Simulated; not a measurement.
# TaTiCN (R3m): equation of state

How stiff is TaTiCN in PBE, and what volume does it want? The cell is scaled to several volumes.

Program: an electronic-structure code. These are calculated values, not measurements. Logs are shortened: lines on timing, memory, paths and dates and some standing lists are left out, and cuts for length are marked.

## Step 1: The structure

The structure is trigonal, space group R3m (No. 160). Conventional cell: a = 3.093 Å, b = 3.093 Å, c = 15.254 Å, α = 90.00°, β = 90.00°, γ = 120.00°. Ta (site symmetry 3m) is surrounded by 3 C at 2.18 Å and 3 N at 2.23 Å. Ti (site symmetry 3m) has 3 C at 2.14 Å and 3 N at 2.23 Å as nearest neighbours. Around N (site symmetry 3m) lie 3 Ti at 2.23 Å and 3 Ta at 2.23 Å. C (site symmetry 3m) has 3 Ti at 2.14 Å and 3 Ta at 2.18 Å as nearest neighbours.

The cell comes from a database or a generator and needn't be the stable form of this composition.

## Step 2: Single point, PBE, 9.90 Å³/atom (volume scaled by 0.94)

Contents of input.yaml:

```yaml
crystal:
  lattice:
    - [1.5150133089, 0.8746933417, 4.9809665692]
    - [-1.5150133089, 0.8746933417, 4.9809665692]
    - [0.0, -1.7493866834, 4.9809665692]
  atoms:
    - { symbol: Ta, position: [0.746941, 0.746941, 0.746941] }
    - { symbol: Ti, position: [0.254392, 0.254392, 0.254392] }
    - { symbol: "N", position: [0.50071, 0.50071, 0.50071] }
    - { symbol: C, position: [0.997956, 0.997956, 0.997956] }
hamiltonian:
  xc: pbe
  pseudopotentials: { kind: paw }
kpoints:
  mp_grid: { grid: [10, 10, 10] }
scf:
  occupations: { method: fermi_dirac, width: 0.05 }
output:
  forces: true
  stress: true
  eigenvalues: true
```

Potentials or basis: built-in PAW.

Run with:

```
dft run input.yaml --threads 2 --pin off --max-ram 5120MiB --backend cpu --events-out ev --progress --plain --runs-dir out
```

The log of the run:

```text
Warning: RAYON_NUM_THREADS=2 ignored (pool sized by the plan → 2); use --threads N
basis.fft_grid_basis auto: the FFT boxes are laid along the combinations [[1, 0, -1], [0, 1, -1], [0, 0, 1]] of the cell's own vectors, 3.030, 3.030 and 5.279 Å long. The dense box has 24×24×36 points. Along the cell's own vectors, as sized, it would have 36×36×36, 2.25 times as many. Of the 6 symmetry operations that the crystal satisfies within crystal.symmetry.tolerance (time reversal apart; of a slab, those that keep its plane) the dense box along the cell's own vectors carries 6, and the one as laid loses 4 of those. basis.fft_grid_basis: typed keeps the cell's own vectors: state it where this run's energies or levels are differenced outside the engine with another run's, or held beside a run that keeps those vectors.
Engine: dft, x86_64-unknown-linux-gnu
Pseudopotentials: kind: paw
Pseudopotential: Ta, paw, valence charge 13, recommended cutoff 420 eV (normal), Ta.paw
Pseudopotential: Ti, paw, valence charge 12, recommended cutoff 420 eV (normal), Ti.paw
Pseudopotential: N, paw, valence charge 5, recommended cutoff 420 eV (normal), N.paw
Pseudopotential: C, paw, valence charge 4, recommended cutoff 420 eV (normal), C.paw
Functional definition: PBE
  parameter kappa = 0.804
  parameter beta = 0.06672455060314922
  exchange = pbe_x(kappa = kappa, mu = beta*pi^2/3)
  correlation = pbe_c(beta = beta)
Crystal: 4 atoms, lattice volume = 39.604 Å³
Basis set: ecut = 420 eV, 779 PW (Γ), FFT grids on a1−a3, a2−a3, a3, exchange–correlation on 48×48×72 points (8 copies of the dense FFT grid, shifted against one another)
Bands: 21, of which v1, the nominal top of the filled ones, is band 17 counted from 1 (16 counted from 0)
Symmetry: 6 space group operations
Space group: R3m (ITA 160), of the structure as read, at distance tolerance 3.4e-5 Å
k-points: 116 of 1000 (time reversal used)
Non-local potential: Ta, projectors of the file, l = 0: 3, l = 1: 2, l = 2: 2, l = 3: 1
Non-local potential: Ti, projectors of the file, l = 0: 3, l = 1: 2, l = 2: 3, l = 3: 1
Non-local potential: N, projectors of the file, l = 0: 2, l = 1: 2, l = 2: 1
Non-local potential: C, projectors of the file, l = 0: 2, l = 1: 2, l = 2: 1
PAW form: soft (Blöchl's): semilocal exchange-correlation on the pseudo side does not see the compensation charge
PAW one-centre angular grid: Ta, 590 points (default); XC on 64 Gauss nodes
PAW one-centre angular grid: Ti, 590 points (default); XC on 64 Gauss nodes
PAW one-centre angular grid: N, 110 points (default); XC on 64 Gauss nodes
PAW one-centre angular grid: C, 110 points (default); XC on 64 Gauss nodes
Initial density: superposition of atomic densities (neutral atoms: chi_scale 0, normalization atom), corrected by the library's trained network
Initial wavefunctions: pseudopotential atomic-orbital guess
Functional: x = pbe(κ = 0.804, μ = 0.2195149727645171), c = pbe(β = 0.06672455060314922)
SCF iter   1: F=—  HF=-13071.055948 eV  |F-HF|=—  |Δ(HF+E_count)|=         —  Δρ=6.14e-3  dr2=3.37e-2  ethr=1.77e-3  ⟨swp⟩=5.4  Hψ=11026  notcnv=0
preconditioner: auto → Kerker (q_TF=auto, 2.660 Å⁻¹)  [metal: Δε(μ)=0.072 eV  Ē_g=8.463 eV  σ=0.050 eV  W_gap=0.34  n_scr=16 (ndim 8)  ℏωp=25.0 eV  f_vac=0.000  D(μ)=0.87/eV (n_scr^D=2)]
SCF iter   2: F=—  HF=-13071.051561 eV  |F-HF|=—  |Δ(HF+E_count)|=   4.39e-3  Δρ=3.04e-3  dr2=1.14e-2  ethr=9.90e-5  ⟨swp⟩=1.1  Hψ=3371  notcnv=0
SCF iter   3: F=—  HF=-13071.049260 eV  |F-HF|=—  |Δ(HF+E_count)|=   2.30e-3  Δρ=9.10e-4  dr2=1.29e-3  ethr=3.35e-5  ⟨swp⟩=2.1  Hψ=3169  notcnv=0
SCF iter   4: F=—  HF=-13071.048914 eV  |F-HF|=—  |Δ(HF+E_count)|=   3.46e-4  Δρ=2.17e-4  dr2=2.84e-5  ethr=3.79e-6  ⟨swp⟩=2.0  Hψ=3216  notcnv=0
SCF iter   5: F=—  HF=-13071.048939 eV  |F-HF|=—  |Δ(HF+E_count)|=   2.53e-5  Δρ=4.49e-5  dr2=7.27e-7  ethr=8.36e-8  ⟨swp⟩=2.0  Hψ=3437  notcnv=0
SCF iter   6: F=-13071.048939 eV  HF=-13071.048939 eV  |F-HF|=3.27e-8  |Δ(HF+E_count)|=   1.83e-8  Δρ=1.21e-5  dr2=6.56e-8  ethr=2.94e-10  ⟨swp⟩=5.9  Hψ=10773  notcnv=0
SCF 1 converged in 6 iterations: F = -13071.048939 eV  dr2 = 6.56e-8
SCF converged after 6 iterations
Free energy (F): -13071.048939 eV
Harris-Foulkes:  -13071.048939 eV  (|F-HF|=3.27e-8)
Internal energy: -13071.041391 eV  (E = F + TS)
E sigma→0 (E₀):  -13071.045165 eV
Entropy (-TS):   -0.007548 eV (-1.887 meV/atom)
Fermi energy:    19.430925 eV
--- Per-component energies (eV) ---
  E_band       = -125.991051
  E_kinetic    = 870.696200
  E_local      = -1300.111277  (includes V_loc(G=0)·N_el)
  E_nonlocal   = 93.678236
  E_hartree    = 494.820707
  E_xc         = -430.030653
  E_vxc        = -470.006887  (∫ρ·V_xc dr)
  E_paw        = -9670.960997  (= ΣΔE_a)
  E_vpaw       = -309.892013  (= ΣTr[D̂ρ^β])
  E_aug_tail   = 0.000369  (compensation charges beyond the density's cutoff)
  E_ewald      = -3129.133975
  E_smearing   = -0.007548  (= −TS)
  E_closure    = 0.000000  (closes the sum)
  Σ components = -13071.048939   (vs F -13071.048939, Δ=0.00e0)
--- Forces (eV/Å), atoms counted from 1 ---
  atom   1  Ta     0.00000000    -0.00000000     0.33635701
  atom   2  Ti     0.00000000     0.00000000    -0.34314772
  atom   3  N      0.00000000     0.00000000     0.29698460
  atom   4  C      0.00000000    -0.00000000    -0.29001756
  max |Σ_I F_I| component: 1.76e-4 eV/Å
--- Stress (GPa, compression-positive) ---
       19.931229       0.000000       0.000000
        0.000000      19.931229       0.000000
        0.000000       0.000000      19.496615
  P = ⅓ Tr σ = 19.7864 GPa (197.864 kbar)
--- Band table (eV; the first three rows and the last of 116) ---
  k-point 0: bands = ["-49.2293", "-38.0238", "-16.0532", "-15.5234", "-15.5234", "-14.3379", "-14.1023", "-14.1023", "2.5197", "7.6320", "10.8000", "13.7250", "13.7250", "17.8724", "18.0592", "18.0592", "18.5600", "18.5600", "18.5705", "20.2243", "20.2243"]
  k-point 1: bands = ["-49.2242", "-38.0183", "-16.0305", "-15.6059", "-15.5413", "-14.3384", "-14.1456", "-14.1117", "2.6849", "7.5385", "11.0793", "13.7999", "13.8404", "16.6305", "17.1515", "17.2974", "18.4853", "19.2800", "19.3604", "20.5914", "21.2312"]
  k-point 2: bands = ["-49.2108", "-38.0040", "-15.9707", "-15.8163", "-15.5877", "-14.3407", "-14.2570", "-14.1362", "3.0845", "7.4278", "11.7416", "13.8479", "14.1087", "14.8742", "16.1894", "16.5020", "18.3234", "20.1216", "20.2922", "21.0576", "21.2199"]
  k-point 115: bands = ["-49.2292", "-38.0242", "-15.9722", "-15.5227", "-15.5227", "-14.4433", "-14.1034", "-14.1034", "2.9571", "6.4792", "13.4473", "14.3377", "14.5360", "14.5360", "15.7285", "15.7285", "19.6858", "19.6858", "19.9656", "20.4189", "20.4189"]
```

Run time: 4.7 s. Hardware: 2 threads of Intel Xeon at 2.70GHz, shared host; peak memory 0.45 GiB.

What came out:

| Quantity | Value |
| --- | --- |
| Free energy | -13071.0489 eV |
| Pressure | 19.8 GPa |
| Largest force | 0.343 eV/Å |
| Band gap on the k mesh | none (metal or under the smearing width) |

Caveat: the pressure holds a Pulay correction of +0.4 GPa for the finite cutoff.

## Step 3: Single point, PBE, 10.11 Å³/atom (volume scaled by 0.96)

Edit input.yaml of step 2 so:

```diff
@@ -2,5 +2,5 @@
   lattice:
-    - [1.5150133089, 0.8746933417, 4.9809665692]
-    - [-1.5150133089, 0.8746933417, 4.9809665692]
-    - [0.0, -1.7493866834, 4.9809665692]
+    - [1.5256827682, 0.8808533569, 5.0160449543]
+    - [-1.5256827682, 0.8808533569, 5.0160449543]
+    - [0.0, -1.7617067139, 5.0160449543]
   atoms:
```

Potentials or basis: built-in PAW.

Run with:

```
dft run input.yaml --threads 2 --pin off --max-ram 5120MiB --backend cpu --events-out ev --progress --plain --runs-dir out
```

It took 4.6 s on 2 threads of Intel Xeon at 2.70GHz, shared host; peak memory 0.45 GiB.

Results (log left out):

```yaml
Free_energy: -13071.1326 eV
Pressure: 12.2 GPa
Largest_force: 0.243 eV/Å
Band_gap_on_the_k_mesh: none (metal or under the smearing width)
```

Caveat: the pressure holds a Pulay correction of +0.4 GPa for the finite cutoff.

## Step 4: Single point, PBE, 10.32 Å³/atom (volume scaled by 0.98)

Edit input.yaml of step 3 so:

```diff
@@ -2,5 +2,5 @@
   lattice:
-    - [1.5256827682, 0.8808533569, 5.0160449543]
-    - [-1.5256827682, 0.8808533569, 5.0160449543]
-    - [0.0, -1.7617067139, 5.0160449543]
+    - [1.5362050509, 0.8869283997, 5.050639461]
+    - [-1.5362050509, 0.8869283997, 5.050639461]
+    - [0.0, -1.7738567993, 5.050639461]
   atoms:
```

Potentials or basis: built-in PAW.

Run with:

```
dft run input.yaml --threads 2 --pin off --max-ram 5120MiB --backend cpu --events-out ev --progress --plain --runs-dir out
```

The log of the run:

```text
Warning: RAYON_NUM_THREADS=2 ignored (pool sized by the plan → 2); use --threads N
basis.fft_grid_basis auto: the FFT boxes are laid along the combinations [[1, 0, -1], [0, 1, -1], [0, 0, 1]] of the cell's own vectors, 3.072, 3.072 and 5.353 Å long. The dense box has 24×24×36 points. Along the cell's own vectors, as sized, it would have 36×36×36, 2.25 times as many. Of the 6 symmetry operations that the crystal satisfies within crystal.symmetry.tolerance (time reversal apart; of a slab, those that keep its plane) the dense box along the cell's own vectors carries 6, and the one as laid loses 4 of those. basis.fft_grid_basis: typed keeps the cell's own vectors: state it where this run's energies or levels are differenced outside the engine with another run's, or held beside a run that keeps those vectors.
[... 11 set-up lines as earlier in the session ...]
Crystal: 4 atoms, lattice volume = 41.289 Å³
Basis set: ecut = 420 eV, 809 PW (Γ), FFT grids on a1−a3, a2−a3, a3, exchange–correlation on 48×48×72 points (8 copies of the dense FFT grid, shifted against one another)
Bands: 21, of which v1, the nominal top of the filled ones, is band 17 counted from 1 (16 counted from 0)
[... 1 set-up line as earlier in the session ...]
Space group: R3m (ITA 160), of the structure as read, at distance tolerance 3.5e-5 Å
k-points: 116 of 1000 (time reversal used)
[... 12 set-up lines as earlier in the session ...]
SCF iter   1: F=—  HF=-13071.185280 eV  |F-HF|=—  |Δ(HF+E_count)|=         —  Δρ=5.81e-3  dr2=3.39e-2  ethr=1.77e-3  ⟨swp⟩=5.5  Hψ=10995  notcnv=0
preconditioner: auto → Kerker (q_TF=auto, 2.641 Å⁻¹)  [metal: Δε(μ)=0.072 eV  Ē_g=8.209 eV  σ=0.050 eV  W_gap=0.35  n_scr=16 (ndim 8)  ℏωp=24.5 eV  f_vac=0.000  D(μ)=0.93/eV (n_scr^D=2)]
SCF iter   2: F=—  HF=-13071.180998 eV  |F-HF|=—  |Δ(HF+E_count)|=   4.28e-3  Δρ=2.88e-3  dr2=1.14e-2  ethr=9.97e-5  ⟨swp⟩=1.0  Hψ=3367  notcnv=0
SCF iter   3: F=—  HF=-13071.178738 eV  |F-HF|=—  |Δ(HF+E_count)|=   2.26e-3  Δρ=8.87e-4  dr2=1.33e-3  ethr=3.35e-5  ⟨swp⟩=2.1  Hψ=3120  notcnv=0
SCF iter   4: F=—  HF=-13071.178388 eV  |F-HF|=—  |Δ(HF+E_count)|=   3.50e-4  Δρ=2.25e-4  dr2=3.65e-5  ethr=3.92e-6  ⟨swp⟩=2.0  Hψ=3220  notcnv=0
SCF iter   5: F=—  HF=-13071.178412 eV  |F-HF|=—  |Δ(HF+E_count)|=   2.39e-5  Δρ=4.93e-5  dr2=9.13e-7  ethr=1.07e-7  ⟨swp⟩=2.0  Hψ=3280  notcnv=0
SCF iter   6: F=-13071.178412 eV  HF=-13071.178412 eV  |F-HF|=4.80e-8  |Δ(HF+E_count)|=   2.01e-8  Δρ=1.49e-5  dr2=9.58e-8  ethr=2.94e-10  ⟨swp⟩=6.1  Hψ=10956  notcnv=0
SCF 1 converged in 6 iterations: F = -13071.178412 eV  dr2 = 9.58e-8
SCF converged after 6 iterations
Free energy (F): -13071.178412 eV
Harris-Foulkes:  -13071.178412 eV  (|F-HF|=4.80e-8)
Internal energy: -13071.170330 eV  (E = F + TS)
E sigma→0 (E₀):  -13071.174371 eV
Entropy (-TS):   -0.008081 eV (-2.020 meV/atom)
Fermi energy:    18.565235 eV
--- Per-component energies (eV) ---
  E_band       = -154.006838
  E_kinetic    = 864.580005
  E_local      = -1353.444974  (includes V_loc(G=0)·N_el)
  E_nonlocal   = 92.782819
  E_hartree    = 509.263515
  E_xc         = -428.271363
  E_vxc        = -467.661144  (∫ρ·V_xc dr)
  E_paw        = -9670.112706  (= ΣΔE_a)
  E_vpaw       = -308.794653  (= ΣTr[D̂ρ^β])
  E_aug_tail   = 0.000368  (compensation charges beyond the density's cutoff)
  E_ewald      = -3085.967993
  E_smearing   = -0.008081  (= −TS)
  E_closure    = 0.000000  (closes the sum)
  Σ components = -13071.178412   (vs F -13071.178412, Δ=0.00e0)
--- Forces (eV/Å), atoms counted from 1 ---
  atom   1  Ta     0.00000000     0.00000000     0.15465233
  atom   2  Ti     0.00000000    -0.00000000    -0.14372089
  atom   3  N      0.00000000     0.00000000     0.08243165
  atom   4  C      0.00000000    -0.00000000    -0.09319272
  max |Σ_I F_I| component: 1.70e-4 eV/Å
--- Stress (GPa, compression-positive) ---
        5.428961       0.000000      -0.000000
       -0.000000       5.428961      -0.000000
        0.000000      -0.000000       5.159269
  P = ⅓ Tr σ = 5.3391 GPa (53.391 kbar)
--- Band table (eV; the first three rows and the last of 116) ---
  k-point 0: bands = ["-50.2080", "-38.9811", "-16.9451", "-16.5049", "-16.5049", "-15.2891", "-15.0706", "-15.0706", "1.9111", "6.8139", "10.2025", "13.0877", "13.0877", "17.0524", "17.2319", "17.2319", "17.7437", "17.7437", "17.7525", "19.3062", "19.3062"]
  k-point 1: bands = ["-50.2038", "-38.9766", "-16.9266", "-16.5751", "-16.5203", "-15.2889", "-15.1074", "-15.0787", "2.0629", "6.7435", "10.4692", "13.1406", "13.1948", "15.8579", "16.3674", "16.5074", "17.6728", "18.4228", "18.4964", "19.6537", "20.2536"]
  k-point 2: bands = ["-50.1928", "-38.9648", "-16.8778", "-16.7549", "-16.5603", "-15.2887", "-15.2024", "-15.0998", "2.4328", "6.6742", "11.1073", "13.1506", "13.4437", "14.1548", "15.4391", "15.7393", "17.5181", "19.2160", "19.3742", "20.0900", "20.2465"]
  k-point 115: bands = ["-50.2079", "-38.9814", "-16.8846", "-16.5044", "-16.5044", "-15.3680", "-15.0714", "-15.0714", "2.3009", "5.7700", "12.7447", "13.6122", "13.8620", "13.8620", "15.0103", "15.0103", "18.8033", "18.8033", "19.0716", "19.4998", "19.4998"]
```

It took 5.6 s on 2 threads of Intel Xeon at 2.70GHz, shared host; peak memory 0.46 GiB.

What came out:

| Quantity | Value |
| --- | --- |
| Free energy | -13071.1784 eV |
| Pressure | 5.3 GPa |
| Largest force | 0.155 eV/Å |
| Band gap on the k mesh | none (metal or under the smearing width) |

Caveat: the pressure holds a Pulay correction of +0.4 GPa for the finite cutoff.

## Step 5: Single point, PBE, 10.53 Å³/atom

Edit input.yaml of step 4 so:

```diff
@@ -2,5 +2,5 @@
   lattice:
-    - [1.5362050509, 0.8869283997, 5.050639461]
-    - [-1.5362050509, 0.8869283997, 5.050639461]
-    - [0.0, -1.7738567993, 5.050639461]
+    - [1.5465851296, 0.8929213409, 5.0847664385]
+    - [-1.5465851296, 0.8929213409, 5.0847664385]
+    - [0.0, -1.7858426818, 5.0847664385]
   atoms:
@@ -21 +21,5 @@
   eigenvalues: true
+  write_density: true
+  write_potential: true
+  elf: true
+  volumetric_format: npy
```

Run with:

```
dft run input.yaml --threads 2 --pin off --max-ram 5120MiB --backend cpu --events-out ev --progress --plain --runs-dir out
```

It took 8.3 s on 2 threads of Intel Xeon at 2.70GHz, shared host; peak memory 0.47 GiB.

Results (log left out):

| Item | Value |
| --- | --- |
| Free energy | -13071.1900 eV |
| Pressure | -0.8 GPa |
| Largest force | 0.072 eV/Å |
| Band gap on the k mesh | none (metal or under the smearing width) |

Caveat: the pressure holds a Pulay correction of +0.4 GPa for the finite cutoff.

## Step 6: Single point, PBE, 10.74 Å³/atom (volume scaled by 1.02)

Edit input.yaml of step 5 so:

```diff
@@ -2,5 +2,5 @@
   lattice:
-    - [1.5465851296, 0.8929213409, 5.0847664385]
-    - [-1.5465851296, 0.8929213409, 5.0847664385]
-    - [0.0, -1.7858426818, 5.0847664385]
+    - [1.5568277137, 0.8988348996, 5.1184413698]
+    - [-1.5568277137, 0.8988348996, 5.1184413698]
+    - [0.0, -1.7976697992, 5.1184413698]
   atoms:
@@ -21,5 +21 @@
   eigenvalues: true
-  write_density: true
-  write_potential: true
-  elf: true
-  volumetric_format: npy
```

Potentials or basis: built-in PAW.

Run with:

```
dft run input.yaml --threads 2 --pin off --max-ram 5120MiB --backend cpu --events-out ev --progress --plain --runs-dir out
```

Run time: 6.9 s. Hardware: 2 threads of Intel Xeon at 2.70GHz, shared host; peak memory 0.46 GiB.

The run converged. Its results:

```yaml
Free_energy: -13071.1709 eV
Pressure: -6.4 GPa
Largest_force: 0.100 eV/Å
Band_gap_on_the_k_mesh: none (metal or under the smearing width)
```

Caveat: the pressure holds a Pulay correction of +0.4 GPa for the finite cutoff.

## Step 7: Single point, PBE, 10.95 Å³/atom (volume scaled by 1.04)

Edit input.yaml of step 6 so:

```diff
@@ -2,5 +2,5 @@
   lattice:
-    - [1.5568277137, 0.8988348996, 5.1184413698]
-    - [-1.5568277137, 0.8988348996, 5.1184413698]
-    - [0.0, -1.7976697992, 5.1184413698]
+    - [1.5669372679, 0.9046716534, 5.1516789334]
+    - [-1.5669372679, 0.9046716534, 5.1516789334]
+    - [0.0, -1.8093433068, 5.1516789334]
   atoms:
@@ -21 +21,5 @@
   eigenvalues: true
+  write_density: true
+  write_potential: true
+  elf: true
+  volumetric_format: npy
```

Run with:

```
dft run input.yaml --threads 2 --pin off --max-ram 5120MiB --backend cpu --events-out ev --progress --plain --runs-dir out
```

Wall time 8.8 s (2 threads of Intel Xeon at 2.70GHz, shared host); peak memory 0.47 GiB.

It converged, with:

| Quantity | Value |
| --- | --- |
| Free energy | -13071.1241 eV |
| Pressure | -11.4 GPa |
| Largest force | 0.180 eV/Å |
| Band gap on the k mesh | none (metal or under the smearing width) |

Caveat: the pressure holds a Pulay correction of +0.4 GPa for the finite cutoff.

## Step 8: Single point, PBE, 11.16 Å³/atom (volume scaled by 1.06)

Edit input.yaml of step 7 so:

```diff
@@ -2,5 +2,5 @@
   lattice:
-    - [1.5669372679, 0.9046716534, 5.1516789334]
-    - [-1.5669372679, 0.9046716534, 5.1516789334]
-    - [0.0, -1.8093433068, 5.1516789334]
+    - [1.5769180291, 0.9104340486, 5.1844930597]
+    - [-1.5769180291, 0.9104340486, 5.1844930597]
+    - [0.0, -1.8208680972, 5.1844930597]
   atoms:
@@ -21,5 +21 @@
   eigenvalues: true
-  write_density: true
-  write_potential: true
-  elf: true
-  volumetric_format: npy
```

Run with:

```
dft run input.yaml --threads 2 --pin off --max-ram 5120MiB --backend cpu --events-out ev --progress --plain --runs-dir out
```

Run time: 6.9 s. Hardware: 2 threads of Intel Xeon at 2.70GHz, shared host; peak memory 0.46 GiB.

It converged, with:

- Free energy: -13071.0523 eV
- Pressure: -15.9 GPa
- Largest force: 0.254 eV/Å
- Band gap on the k mesh: none (metal or under the smearing width)

Caveat: the pressure holds a Pulay correction of +0.4 GPa for the finite cutoff.

## Step 9: Equation of state, PBE

Potentials or basis: built-in PAW.

This step only gathers the single runs of the series.

Results:

| Quantity | Value |
| --- | --- |
| Equilibrium volume | 10.50 Å³/atom |
| Bulk modulus at fixed shape and positions | 295 GPa |
| Pressure derivative of the bulk modulus | 4.2 |

Energy against volume, from the lowest point:
```
volume (Å³/atom)  energy (meV/atom)
           9.901              35.27
          10.112              14.35
          10.322               2.90
          10.533               0.00
          10.744               4.79
          10.954              16.49
          11.165              34.43
```

Caveat: the cell was scaled at fixed shape and fractional positions, which overstates the stiffness of a crystal with free parameters, most of all of layers and chains. The run has no spin-orbit coupling, so splittings on Ta are missing.
